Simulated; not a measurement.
**C₂HF₂In: single points with varied inputs**

Aim: run C₂HF₂In under a spread of inputs, and see what each costs and gives.

Computed with an electronic-structure code, Gaussian basis. Level: the settings change from run to run.

## Step 1: The geometry

The structure was relaxed beforehand with PBE0-D4 in a triple-zeta def2 set. In takes a core potential in def2 sets; no spin-orbit term is included.

6 atoms, charge 0, spin multiplicity 1.

Atoms are counted from 1 here; the program's logs count them from 0.

Bond lengths: F1–C2 1.269 Å, C2–C3 1.196 Å, C3–H6 1.071 Å, In4–F5 2.021 Å. Angles: F1–C2–C3 179.8°, C2–C3–H6 177.7°.

## Step 2: B97M-V/x2c-TZVPPall

This run has multiplicity 3, coordinates scaled by 1.25, a grid of angular degree 23.

File in.yaml:

```yaml
crystal:
  periodic: [false, false, false]
  atoms:
    - {symbol: F, position_ang: [0.657598, -3.195975, 0.914571]}
    - {symbol: C, position_ang: [0.627374, -1.610466, 0.856553]}
    - {symbol: C, position_ang: [0.601647, -0.116832, 0.805675]}
    - {symbol: In, position_ang: [-1.659863, 0.826515, -2.309813]}
    - {symbol: F, position_ang: [-0.721176, 2.798971, -1.041355]}
    - {symbol: H, position_ang: [0.546920, 1.217786, 0.716616]}
basis:
  gaussian: {orbitals: x2c-TZVPPall, final_grid: {core_spheres: 8, valence_spheres: 7, degree: 23}}
magnetization: {spin_polarized: true, initial_magnetization: 2}
hamiltonian: {xc: {name: B97M-V}}
output: {forces: true}
```

Run with:

```bash
$ dft run in.yaml --threads 2 --pin off --events-out ev --progress --plain --max-ram 4352MiB
```

Log (excerpt; [...] marks lines left out):

```text
Functional definition: B97M-V
  name "B97M-V"
  cite "Mardirossian & Head-Gordon, J. Chem. Phys. 142, 074111 (2015) doi:10.1063/1.4907719"
  cite "Becke, J. Chem. Phys. 107, 8554 (1997) doi:10.1063/1.475007"
  cite "Vydrov & Van Voorhis, J. Chem. Phys. 133, 244103 (2010) doi:10.1063/1.3521275"
  # Of w^i u^j: cxij and so on, Table III.
[...]
  gx(w, u) = cx00 + cx01*u + cx02*u^2 + (cx10 + cx11*u)*w
  gss(w, u) = css00 + css02*u^2 + css10*w + (css32*w^3 + css42*w^4)*u^2
  gos(w, u) = cos00 + cos01*u + cos03*u^3 + cos10*w + cos32*w^3*u^2
[...]
      + integral(e_c_pw_mod_opposite_spin*gos(b97_w_opposite, b97_u_opposite)) + vv10(b, c)
1284 factors; their error is unknown
[...]
mean field -167525.78412920 eV, -6156.4590136932 hartree, gradient 4.7e-6 eV, S^2 2.023218; 6 other end points of the search recorded, 0 dependent functions left out
[...]
reference -167525.78418694 eV, -6156.4590158149 hartree; 41, 39 occupied and 157, 159 virtual orbitals, 1284 factors
Total energy: -167525.78418694 eV, -6156.4590158149 hartree
Relativity: scalar
Atom 0 at     0.657598    -3.195975     0.914571 Å, force    -0.011594     0.262740    -0.018657 eV/Å
Atom 1 at     0.627374    -1.610466     0.856553 Å, force    -0.118595     6.341442    -0.228855 eV/Å
Atom 2 at     0.601647    -0.116832     0.805675 Å, force    -0.063850    -2.889391    -0.057678 eV/Å
Atom 3 at    -1.659863     0.826515    -2.309813 Å, force     0.921934     1.846470     1.246766 eV/Å
Atom 4 at    -0.721176     2.798971    -1.041355 Å, force    -0.758536    -2.054502    -1.020204 eV/Å
Atom 5 at     0.546920     1.217786     0.716616 Å, force     0.030642    -3.506759     0.078628 eV/Å
Dipole moment:    -0.531500    -0.271561    -0.727029 e Å
```

Wall time 97 s (2 threads of Arm Neoverse V1, shared host); peak memory 0.53 GiB.

Largest force 6.347 eV/Å, dipole 4.52 D, ⟨S²⟩ 2.023.

## Step 3: BLYP/def2-SVPD

Set apart from the defaults: unrestricted orbitals, atoms shaken by 0.15 Å, density fitting with def2-universal-jkfit, a grid of angular degree 47, D4 dispersion.

File in.yaml:

```yaml
crystal:
  periodic: [false, false, false]
  atoms:
    - {symbol: F, position_ang: [0.670434, -2.341963, 0.657562]}
    - {symbol: C, position_ang: [0.672970, -1.133942, 0.592260]}
    - {symbol: C, position_ang: [0.392033, -0.385112, 0.727971]}
    - {symbol: In, position_ang: [-1.337726, 0.745521, -1.763451]}
    - {symbol: F, position_ang: [-0.400661, 2.121833, -0.904138]}
    - {symbol: H, position_ang: [0.580455, 0.953820, 0.398201]}
basis:
  gaussian: {orbitals: def2-SVPD, fitting: {mean_field: def2-universal-jkfit}, final_grid: {core_spheres: 20, valence_spheres: 16, degree: 47}}
magnetization: {spin_polarized: true, initial_magnetization: 0}
hamiltonian: {xc: {name: BLYP}, dispersion: d4}
output: {forces: true}
```

The command is unchanged.

Log (excerpt; [...] marks lines left out):

```text
Functional definition: BLYP
  name "BLYP"
  cite "Becke, Phys. Rev. A 38, 3098 (1988) doi:10.1103/PhysRevA.38.3098"
  cite "Lee, Yang & Parr, Phys. Rev. B 37, 785 (1988) doi:10.1103/PhysRevB.37.785"
[...]
540 factors; integrals over basis functions are off by at most 3.3e-1 eV
[...]
mean field -12666.57420409 eV, -465.4880162878 hartree, gradient 4.7e-5 eV, S^2 0.000000; 0 other end points of the search recorded, 0 dependent functions left out
[...]
reference -12666.57455786 eV, -465.4880292888 hartree; 26, 26 occupied and 100, 100 virtual orbitals, 540 factors
Total energy: -12666.87335086 eV, -465.4990097290 hartree
Atom 0 at     0.670434    -2.341963     0.657562 Å, force     1.988151    -7.046277    -0.880191 eV/Å
Atom 1 at     0.672970    -1.133942     0.592260 Å, force    45.303402  -132.258922   -20.972693 eV/Å
Atom 2 at     0.392033    -0.385112     0.727971 Å, force   -45.618556   143.181476    20.199828 eV/Å
Atom 3 at    -1.337726     0.745521    -1.763451 Å, force    -2.399689    -3.381127    -2.188412 eV/Å
Atom 4 at    -0.400661     2.121833    -0.904138 Å, force     2.364341     3.496813     2.039030 eV/Å
Atom 5 at     0.580455     0.953820     0.398201 Å, force    -1.637649    -3.991964     1.802437 eV/Å
Dipole moment:    -0.160019    -0.162279    -0.307337 e Å
```

Wall time 9 s (2 threads of Arm Neoverse V1, shared host).

Largest force 151.625 eV/Å, dipole 1.84 D, ⟨S²⟩ 0.000.

## Step 4: r2SCAN0/def2-SVPD

Options: multiplicity 3, D3(BJ) with three-body dispersion.

File in.yaml:

```yaml
crystal:
  periodic: [false, false, false]
  atoms:
    - {symbol: F, position_ang: [0.526079, -2.556780, 0.731657]}
    - {symbol: C, position_ang: [0.501899, -1.288373, 0.685242]}
    - {symbol: C, position_ang: [0.481317, -0.093465, 0.644540]}
    - {symbol: In, position_ang: [-1.327890, 0.661212, -1.847850]}
    - {symbol: F, position_ang: [-0.576941, 2.239177, -0.833084]}
    - {symbol: H, position_ang: [0.437536, 0.974229, 0.573293]}
basis:
  gaussian: {orbitals: def2-SVPD}
magnetization: {spin_polarized: true, initial_magnetization: 2}
hamiltonian: {xc: {name: r2SCAN0}, dispersion: d3bjatm}
output: {forces: true}
```

Launched as before.

Log (excerpt; [...] marks lines left out):

```text
Functional definition: r2SCAN0
  name "r2SCAN0"
  cite "Bursch, Neugebauer, Ehlert & Grimme, J. Chem. Phys. 156, 134105 (2022) doi:10.1063/5.0086040"
  cite "Furness, Kaplan, Ning, Perdew & Sun, J. Phys. Chem. Lett. 11, 8208 (2020) doi:10.1021/acs.jpclett.0c02405"
  cite "Furness, Kaplan, Ning, Perdew & Sun, J. Phys. Chem. Lett. 11, 9248 (2020) doi:10.1021/acs.jpclett.0c03077"
  parent r2scan
[...]
1355 factors; integrals over basis functions are off by at most 1.1e-3 eV
[...]
mean field -12683.69402258 eV, -466.1171580131 hartree, gradient 5.0e-6 eV, S^2 2.004984; 2 other end points of the search recorded, 0 dependent functions left out
[...]
reference -12683.69403977 eV, -466.1171586450 hartree; 27, 25 occupied and 99, 101 virtual orbitals, 1355 factors
Total energy: -12683.73550811 eV, -466.1186825783 hartree
Atom 0 at     0.526079    -2.556780     0.731657 Å, force     0.016075     0.329468     0.018639 eV/Å
Atom 1 at     0.501899    -1.288373     0.685242 Å, force    -0.038822    -1.118500    -0.041650 eV/Å
Atom 2 at     0.481317    -0.093465     0.644540 Å, force    -0.155721     0.664071    -0.220774 eV/Å
Atom 3 at    -1.327890     0.661212    -1.847850 Å, force     0.367792     0.289507     0.502046 eV/Å
Atom 4 at    -0.576941     2.239177    -0.833084 Å, force    -0.223838    -0.319297    -0.304048 eV/Å
Atom 5 at     0.437536     0.974229     0.573293 Å, force     0.034514     0.154752     0.045787 eV/Å
Dipole moment:    -0.154833    -0.464898    -0.207770 e Å
```

Wall time 26 s (2 threads of Arm Neoverse V1, shared host); peak memory 0.52 GiB.

Largest force 1.120 eV/Å, dipole 2.56 D, ⟨S²⟩ 2.005.

## Step 5: rPW86-PBE/ANO-RCC-VTZP

Options: a grid of angular degree 47.

Edit in.yaml of step 4 so:

```diff
@@ -10,5 +10,4 @@
 basis:
-  gaussian: {orbitals: def2-SVPD}
-magnetization: {spin_polarized: true, initial_magnetization: 2}
-hamiltonian: {xc: {name: r2SCAN0}, dispersion: d3bjatm}
+  gaussian: {orbitals: ANO-RCC-VTZP, final_grid: {core_spheres: 20, valence_spheres: 16, degree: 47}}
+hamiltonian: {xc: {name: rPW86-PBE}}
 output: {forces: true}
```

Launched as before.

Log (excerpt; [...] marks lines left out):

```text
Functional definition: rPW86-PBE
  name "rPW86-PBE"
  cite "Murray, Lee & Langreth, J. Chem. Theory Comput. 5, 2754 (2009) doi:10.1021/ct900365q"
  cite "Perdew, Burke & Ernzerhof, Phys. Rev. Lett. 77, 3865 (1996) doi:10.1103/PhysRevLett.77.3865"
  parent pbe
[...]
1513 factors; their error is unknown
[...]
mean field -167613.98359762 eV, -6159.7002843738 hartree, gradient 4.8e-5 eV, S^2 0.000000; 0 other end points of the search recorded, 0 dependent functions left out
[...]
reference -167613.98377217 eV, -6159.7002907884 hartree; 40, 40 occupied and 162, 162 virtual orbitals, 1513 factors
Total energy: -167613.98377217 eV, -6159.7002907884 hartree
Relativity: scalar
Atom 0 at     0.526079    -2.556780     0.731657 Å, force     0.020463    -1.061270     0.039149 eV/Å
Atom 1 at     0.501899    -1.288373     0.685242 Å, force     0.005211     0.124946     0.005863 eV/Å
Atom 2 at     0.481317    -0.093465     0.644540 Å, force    -0.006429     0.888158    -0.018081 eV/Å
Atom 3 at    -1.327890     0.661212    -1.847850 Å, force    -0.254638    -0.511632    -0.344344 eV/Å
Atom 4 at    -0.576941     2.239177    -0.833084 Å, force     0.222876     0.563595     0.300186 eV/Å
Atom 5 at     0.437536     0.974229     0.573293 Å, force     0.012518    -0.003798     0.017226 eV/Å
Dipole moment:    -0.190335    -0.498604    -0.256171 e Å
```

It took 15 s on 2 threads of Arm Neoverse V1, shared host.

Largest force 1.062 eV/Å, dipole 2.84 D.

## Step 6: revPBE/def2-TZVPP

This run has coordinates scaled by 1.12, the search for lower states set to full.

File in.yaml:

```yaml
crystal:
  periodic: [false, false, false]
  atoms:
    - {symbol: F, position_ang: [0.589208, -2.863593, 0.819455]}
    - {symbol: C, position_ang: [0.562127, -1.442977, 0.767472]}
    - {symbol: C, position_ang: [0.539076, -0.104681, 0.721885]}
    - {symbol: In, position_ang: [-1.487237, 0.740558, -2.069592]}
    - {symbol: F, position_ang: [-0.646174, 2.507878, -0.933054]}
    - {symbol: H, position_ang: [0.490041, 1.091136, 0.642088]}
basis:
  gaussian: {orbitals: def2-TZVPP}
hamiltonian: {xc: {name: revPBE}}
scf: {lower_state_search: full}
output: {forces: true}
```

Launched as before.

Log (excerpt; [...] marks lines left out):

```text
Functional definition: revPBE
  name "revPBE"
  cite "Zhang & Yang, Phys. Rev. Lett. 80, 890 (1998) doi:10.1103/PhysRevLett.80.890"
  cite "Perdew, Burke & Ernzerhof, Phys. Rev. Lett. 77, 3865 (1996) doi:10.1103/PhysRevLett.77.3865"
[...]
1119 factors; their error is unknown
[...]
mean field -12697.61991533 eV, -466.6289251326 hartree, gradient 5.6e-5 eV, S^2 0.000000; 1 other end points of the search recorded, 0 dependent functions left out
[...]
reference -12697.61997644 eV, -466.6289273783 hartree; 26, 26 occupied and 162, 162 virtual orbitals, 1119 factors
Total energy: -12697.61997644 eV, -466.6289273783 hartree
Atom 0 at     0.589208    -2.863593     0.819455 Å, force    -0.076977     4.415491    -0.151685 eV/Å
Atom 1 at     0.562127    -1.442977     0.767472 Å, force    -0.095352     4.612297    -0.178955 eV/Å
Atom 2 at     0.539076    -0.104681     0.721885 Å, force     0.050042    -5.894742     0.130072 eV/Å
Atom 3 at    -1.487237     0.740558    -2.069592 Å, force     0.607883     1.245739     0.821767 eV/Å
Atom 4 at    -0.646174     2.507878    -0.933054 Å, force    -0.505934    -1.353788    -0.680631 eV/Å
Atom 5 at     0.490041     1.091136     0.642088 Å, force     0.020337    -3.024997     0.059432 eV/Å
Dipole moment:    -0.350127    -0.485673    -0.475736 e Å
```

Wall time 4.4 s (2 threads of Arm Neoverse V1, shared host).

Largest force 5.896 eV/Å, dipole 3.67 D.

## Step 7: SPW92/def2-SVPD

Options: multiplicity 3, atoms shaken by 0.03 Å, a point charge of 2.00 e beside it.

File in.yaml:

```yaml
crystal:
  periodic: [false, false, false]
  atoms:
    - {symbol: F, position_ang: [0.526094, -2.548686, 0.740445]}
    - {symbol: C, position_ang: [0.514095, -1.295175, 0.696555]}
    - {symbol: C, position_ang: [0.432997, -0.089432, 0.648677]}
    - {symbol: In, position_ang: [-1.370770, 0.666901, -1.840427]}
    - {symbol: F, position_ang: [-0.617723, 2.247502, -0.815687]}
    - {symbol: H, position_ang: [0.470943, 0.935206, 0.565972]}
basis:
  gaussian: {orbitals: def2-SVPD, point_charges: [{charge: 2.00, position_ang: [4.380, 0.095, -0.443]}]}
magnetization: {spin_polarized: true, initial_magnetization: 2}
hamiltonian: {xc: {name: SPW92}}
output: {forces: true}
```

Launched as before.

Log (excerpt; [...] marks lines left out):

```text
Functional definition: SPW92
  name "SPW92"
  cite "Dirac, Proc. Camb. Phil. Soc. 26, 376 (1930) doi:10.1017/S0305004100016108"
  cite "Slater, Phys. Rev. 81, 385 (1951) doi:10.1103/PhysRev.81.385"
  cite "Perdew & Wang, Phys. Rev. B 45, 13244 (1992) doi:10.1103/PhysRevB.45.13244"
[...]
1125 factors; their error is unknown
[...]
mean field -12625.68547699 eV, -463.9853832824 hartree, gradient 1.7e-5 eV, S^2 2.001405; 6 other end points of the search recorded, 0 dependent functions left out
[...]
reference -12625.68552294 eV, -463.9853849711 hartree; 27, 25 occupied and 99, 101 virtual orbitals, 1125 factors
Total energy: -12625.68552294 eV, -463.9853849711 hartree
Atom 0 at     0.526094    -2.548686     0.740445 Å, force    -0.013980    -0.000501    -0.006167 eV/Å
Atom 1 at     0.514095    -1.295175     0.696555 Å, force     0.113040    -1.387643     0.107900 eV/Å
Atom 2 at     0.432997    -0.089432     0.648677 Å, force     0.732576    -1.007157    -0.481725 eV/Å
Atom 3 at    -1.370770     0.666901    -1.840427 Å, force     0.686865     0.293744     0.539628 eV/Å
Atom 4 at    -0.617723     2.247502    -0.815687 Å, force    -0.087833    -0.465963    -0.234414 eV/Å
Atom 5 at     0.470943     0.935206     0.565972 Å, force    -0.303700     2.631809    -0.026146 eV/Å
Dipole moment:    -1.643980    -0.241185    -0.545958 e Å
```

It took 6.5 s on 2 threads of Arm Neoverse V1, shared host.

Largest force 2.649 eV/Å, dipole 8.40 D, ⟨S²⟩ 2.001.

## Step 8: HF/def2-SVPD

Options: atoms shaken by 0.03 Å, a point charge of -1.00 e beside it, high accuracy.

File in.yaml:

```yaml
crystal:
  periodic: [false, false, false]
  atoms:
    - {symbol: F, position_ang: [0.511070, -2.533895, 0.733385]}
    - {symbol: C, position_ang: [0.514945, -1.307069, 0.687443]}
    - {symbol: C, position_ang: [0.475577, -0.074568, 0.616819]}
    - {symbol: In, position_ang: [-1.389013, 0.592402, -1.866849]}
    - {symbol: F, position_ang: [-0.605377, 2.216556, -0.831998]}
    - {symbol: H, position_ang: [0.433665, 1.003725, 0.576272]}
basis:
  gaussian: {orbitals: def2-SVPD, point_charges: [{charge: -1.00, position_ang: [3.766, -0.883, 0.335]}]}
hamiltonian: {xc: {name: HF}}
accuracy: high
output: {forces: true}
```

Same command.

Log (excerpt; [...] marks lines left out):

```text
Functional definition: HF
  name "HF"
  cite "Fock, Z. Phys. 61, 126 (1930) doi:10.1007/BF01340294"
  parent pbe
[...]
2646 factors; integrals over basis functions are off by at most 3.4e-9 eV
[...]
mean field -12630.18101831 eV, -464.1505913788 hartree, gradient 1.3e-8 eV, S^2 0.000000; 0 other end points of the search recorded, 0 dependent functions left out
[...]
reference -12630.18101831 eV, -464.1505913788 hartree; 26, 26 occupied and 100, 100 virtual orbitals, 2646 factors
Total energy: -12630.18101831 eV, -464.1505913788 hartree
Atom 0 at     0.511070    -2.533895     0.733385 Å, force     0.187553    -2.206412     0.105309 eV/Å
Atom 1 at     0.514945    -1.307069     0.687443 Å, force    -0.202842     7.718824    -0.537874 eV/Å
Atom 2 at     0.475577    -0.074568     0.616819 Å, force    -0.054884    -4.976069     0.419104 eV/Å
Atom 3 at    -1.389013     0.592402    -1.866849 Å, force     0.481491     0.477823     0.508315 eV/Å
Atom 4 at    -0.605377     2.216556    -0.831998 Å, force    -0.485492    -0.319907    -0.500044 eV/Å
Atom 5 at     0.433665     1.003725     0.576272 Å, force     0.230606    -0.593179     0.012773 eV/Å
Dipole moment:     0.171678    -0.625630    -0.175458 e Å
```

It took 7 s on 2 threads of Arm Neoverse V1, shared host; peak memory 0.53 GiB.

Largest force 7.740 eV/Å, dipole 3.23 D.

## Step 9: B2PLYP/def2-TZVP

Options: charge +1, multiplicity 2.

File in.yaml:

```yaml
crystal:
  periodic: [false, false, false]
  atoms:
    - {symbol: F, position_ang: [0.526079, -2.556780, 0.731657]}
    - {symbol: C, position_ang: [0.501899, -1.288373, 0.685242]}
    - {symbol: C, position_ang: [0.481317, -0.093465, 0.644540]}
    - {symbol: In, position_ang: [-1.327890, 0.661212, -1.847850]}
    - {symbol: F, position_ang: [-0.576941, 2.239177, -0.833084]}
    - {symbol: H, position_ang: [0.437536, 0.974229, 0.573293]}
basis:
  gaussian: {orbitals: def2-TZVP}
total_charge: 1
magnetization: {spin_polarized: true, initial_magnetization: 1}
hamiltonian: {xc: {name: B2PLYP}}
output: {forces: true}
```

Launched as before.

Log (excerpt; [...] marks lines left out):

```text
Functional definition: B2PLYP
  name "B2PLYP"
  cite "Grimme, J. Chem. Phys. 124, 034108 (2006) doi:10.1063/1.2148954"
  cite "Becke, Phys. Rev. A 38, 3098 (1988) doi:10.1103/PhysRevA.38.3098"
  cite "Lee, Yang & Parr, Phys. Rev. B 37, 785 (1988) doi:10.1103/PhysRevB.37.785"
[...]
1354 factors; integrals over basis functions are off by at most 9.2e-4 eV
[...]
mean field -12670.63040385 eV, -465.6370788796 hartree, gradient 5.0e-6 eV, S^2 0.763999; 6 other end points of the search recorded, 0 dependent functions left out
8 core orbitals not correlated: weight in the atoms' cores, before any rotation towards them, 1.000 or more for the frozen orbitals, at most 0.000 for the correlated occupied ones
reference -12670.63055420 eV, -465.6370844051 hartree; 18, 17 occupied and 154, 155 virtual orbitals, 1354 factors
second order -34.22363120 eV of doubles, -0.00000000 eV of singles
[...]
Total energy: -12679.87093463 eV, -465.9766621223 hartree
Atom 0 at     0.526079    -2.556780     0.731657 Å, force     0.036791     0.797658     0.042213 eV/Å
Atom 1 at     0.501899    -1.288373     0.685242 Å, force    -0.055103    -2.538986    -0.049223 eV/Å
Atom 2 at     0.481317    -0.093465     0.644540 Å, force    -0.411824     1.884723    -0.585173 eV/Å
Atom 3 at    -1.327890     0.661212    -1.847850 Å, force     0.799401     0.823678     1.089175 eV/Å
Atom 4 at    -0.576941     2.239177    -0.833084 Å, force    -0.589400    -0.890211    -0.800096 eV/Å
Atom 5 at     0.437536     0.974229     0.573293 Å, force     0.220135    -0.076862     0.303105 eV/Å
Dipole moment:    -0.345539    -0.393620    -0.470398 e Å
```

It took 51 s on 2 threads of Arm Neoverse V1, shared host; peak memory 0.97 GiB.

Largest force 2.540 eV/Å, ⟨S²⟩ 0.764.

## Step 10: All runs side by side

```csv
level,charge,multiplicity,geometry,functions,energy (eV),time
B97M-V/x2c-TZVPPall,0,3,scaled,198,-167525.784,97 s
BLYP/def2-SVPD,0,1,shaken,126,-12666.873,9 s
r2SCAN0/def2-SVPD,0,3,relaxed,126,-12683.736,26 s
rPW86-PBE/ANO-RCC-VTZP,0,1,relaxed,202,-167613.984,15 s
revPBE/def2-TZVPP,0,1,scaled,188,-12697.620,4.4 s
SPW92/def2-SVPD,0,3,"shaken, point charge",126,-12625.686,6.5 s
HF/def2-SVPD,0,1,"shaken, point charge",126,-12630.181,7 s
B2PLYP/def2-TZVP,1,2,relaxed,180,-12679.871,51 s
```

## Step 11: Summary of results

| quantity | value |
| --- | --- |
| runs | 8 |
| quickest | revPBE/def2-TZVPP, 4.4 s |
| slowest | B97M-V/x2c-TZVPPall, 97 s |

The runs differ in state or geometry as well as level, so their energies can't be set against each other. Run time spans a factor of 22, from revPBE/def2-TZVPP to B97M-V/x2c-TZVPPall. The jobs differ in tasks and options as well as level. At the PBE0-D4/def2-TZVP geometry and in the same state, runs without warnings or point charges leave forces up to 1.06 eV/Å (rPW86-PBE/ANO-RCC-VTZP), against 151.6 eV/Å where the atoms were moved.
